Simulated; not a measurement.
**AlAs− (quartet): relaxing a cheap start**

Where does this start of AlAs− (quartet) end when it is relaxed?

Method: UKS PBE0/def2-TZVPD; program: unnamed code, Gaussian basis.

**1. The system as given**

2 atoms, charge -1, spin multiplicity 4.

Atoms are counted from 1 here; the program's logs count them from 0.

Bond lengths: Al1–As2 2.232 Å.

The start is set by covalent radii. Sticks and bond lists go by distance. No spin-orbit coupling is included. 

**2. Relaxation**

in.yaml

```yaml
crystal:
  periodic: [false, false, false]
  atoms:
    - {symbol: Al, position_ang: [0.000000, 0.000000, 0.000000]}
    - {symbol: As, position_ang: [0.000000, 0.000000, 2.232000]}
basis:
  gaussian: {orbitals: def2-TZVPD}
total_charge: -1
magnetization: {spin_polarized: true, initial_magnetization: 3}
hamiltonian: {xc: pbe0}
relax: {f_tol: 0.004, max_steps: 80}
```

Command:

```bash
$ dft run in.yaml --threads 1 --pin off --events-out ev --progress --plain --max-ram 2176MiB
```

The program printed:

```text
Functional definition: PBE0
  name "PBE0"
  cite "Adamo & Barone, J. Chem. Phys. 110, 6158 (1999) doi:10.1063/1.478522"
  cite "Perdew, Burke & Ernzerhof, Phys. Rev. Lett. 77, 3865 (1996) doi:10.1103/PhysRevLett.77.3865"
  parent pbe
  parameter a = 0.25
  parameter kappa = 0.804
  parameter beta = 0.06672455060314922
  exchange = (1 - a)*pbe_x(kappa = kappa, mu = beta*pi^2/3) + a*exact_x
  correlation = pbe_c(beta = beta)
731 factors; their error is unknown
mean field evaluation 1: about -67424.6542 eV, gradient 1.6e1 eV
mean field evaluation 2: about -67423.6943 eV, gradient 2.3e1 eV
mean field evaluation 4: about -67425.8413 eV, gradient 1.1e0 eV
mean field evaluation 8: about -67426.1089 eV, gradient 2.6e-1 eV
mean field evaluation 16: about -67426.1090 eV, gradient 3.0e-4 eV
mean field evaluation 32: about -67426.1087 eV, gradient 2.8e-1 eV
mean field evaluation 64: about -67426.1562 eV, gradient 4.4e-1 eV
mean field -67426.39691887 eV, -2477.8743835150 hartree, gradient 2.0e-5 eV, S^2 3.758765; 5 other end points of the search recorded, 0 dependent functions left out
the calculation of the forces begins
reference -67426.39694270 eV, -2477.8743843910 hartree; 25, 22 occupied and 72, 75 virtual orbitals, 731 factors
relax step   1: F+E_penalty+E_count = -67426.39691887 eV  Δ(F+E_penalty+E_count) = +0.000e0 eV  max|allowed force component| = 2.060e0 eV/Å  Δτ_max = 0.0000 Å  (224 SCF iters, accepted)
these checks for a lower state are left out or cut short: starts, cluster_reference, orbital_swaps, neighbouring_geometries, increment
731 factors; their error is unknown
mean field -67426.55083195 eV, -2477.8800397166 hartree, gradient 1.2e-5 eV, S^2 3.760563; 0 other end points of the search recorded, 0 dependent functions left out
the calculation of the forces begins
reference -67426.55085587 eV, -2477.8800405954 hartree; 25, 22 occupied and 72, 75 virtual orbitals, 731 factors
relax step   2: F+E_penalty+E_count = -67426.55083195 eV  Δ(F+E_penalty+E_count) = -1.539e-1 eV  max|allowed force component| = 5.068e-1 eV/Å  Δτ_max = 0.0632 Å  (47 SCF iters, accepted)
these checks for a lower state are left out or cut short: starts, cluster_reference, orbital_swaps, neighbouring_geometries, increment
731 factors; their error is unknown
mean field -67426.56546835 eV, -2477.8805775943 hartree, gradient 1.9e-5 eV, S^2 3.761527; 0 other end points of the search recorded, 0 dependent functions left out
the calculation of the forces begins
reference -67426.56549230 eV, -2477.8805784746 hartree; 25, 22 occupied and 72, 75 virtual orbitals, 731 factors
relax step   3: F+E_penalty+E_count = -67426.56546835 eV  Δ(F+E_penalty+E_count) = -1.464e-2 eV  max|allowed force component| = 7.395e-2 eV/Å  Δτ_max = 0.0260 Å  (66 SCF iters, accepted)
these checks for a lower state are left out or cut short: starts, cluster_reference, orbital_swaps, neighbouring_geometries, increment
731 factors; their error is unknown
mean field evaluation 96: about -67426.5658 eV, gradient 1.0e-5 eV
mean field -67426.56584340 eV, -2477.8805913770 hartree, gradient 1.0e-5 eV, S^2 3.761738; 0 other end points of the search recorded, 0 dependent functions left out
the calculation of the forces begins
reference -67426.56586736 eV, -2477.8805922577 hartree; 25, 22 occupied and 72, 75 virtual orbitals, 731 factors
relax step   4: F+E_penalty+E_count = -67426.56584340 eV  Δ(F+E_penalty+E_count) = -3.750e-4 eV  max|allowed force component| = 2.371e-3 eV/Å  Δτ_max = 0.0053 Å  (67 SCF iters, accepted)
731 factors; their error is unknown
mean field evaluation 128: about -67426.2035 eV, gradient 5.1e-6 eV
mean field evaluation 160: about -67426.5658 eV, gradient 5.0e-2 eV
mean field evaluation 192: about -67426.5109 eV, gradient 7.3e-1 eV
mean field -67426.56584554 eV, -2477.8805914557 hartree, gradient 5.6e-6 eV, S^2 3.761738; 10 other end points of the search recorded, 0 dependent functions left out
the calculation of the forces begins
reference -67426.56586955 eV, -2477.8805923381 hartree; 25, 22 occupied and 72, 75 virtual orbitals, 731 factors
Total energy: -67426.56586955 eV, -2477.8805923381 hartree
Atom 0 at     0.000000    -0.000000    -0.094477 Å, force    -0.000000     0.000000     0.002372 eV/Å
Atom 1 at    -0.000000     0.000000     2.326477 Å, force     0.000000    -0.000000    -0.002372 eV/Å
Dipole moment:    -0.000000     0.000000     0.649246 e Å
```

It took 55 s on 1 thread of Intel Xeon Platinum 8488C, shared host; peak memory 0.3 GiB.

The steps of the relaxation:

```
step  energy from step 1 (eV)  largest force component (eV/Å)
   1                   0.0000                          2.0598
   2                  -0.1539                          0.5068
   3                  -0.1685                          0.0740
   4                  -0.1689                          0.0024
```

The bond:

```
   bond  before (Å)  after (Å)  change (Å)
Al1–As2       2.232      2.421      +0.189
```

Mulliken charges at the end point, from the report:

| atom | value (e) |
| --- | --- |
| Al1 | -0.70 |
| As2 | -0.30 |

At the end: Bond lengths: Al1–As2 2.421 Å.

**3. Outcome**

| quantity | value |
| --- | --- |
| steps | 4 |
| energy gained | 0.169 eV |
| shift from the start (rms) | 0.094 Å |
| total energy | -67426.5659 eV |
| ⟨S²⟩ | 3.762 |

**Reading.** The bonds of the start are those of the end. Al1–As2 went from 2.232 to 2.421 Å. No vibrations were run, so this is a stationary point, not a proven minimum, and this spin need not be the ground state's.
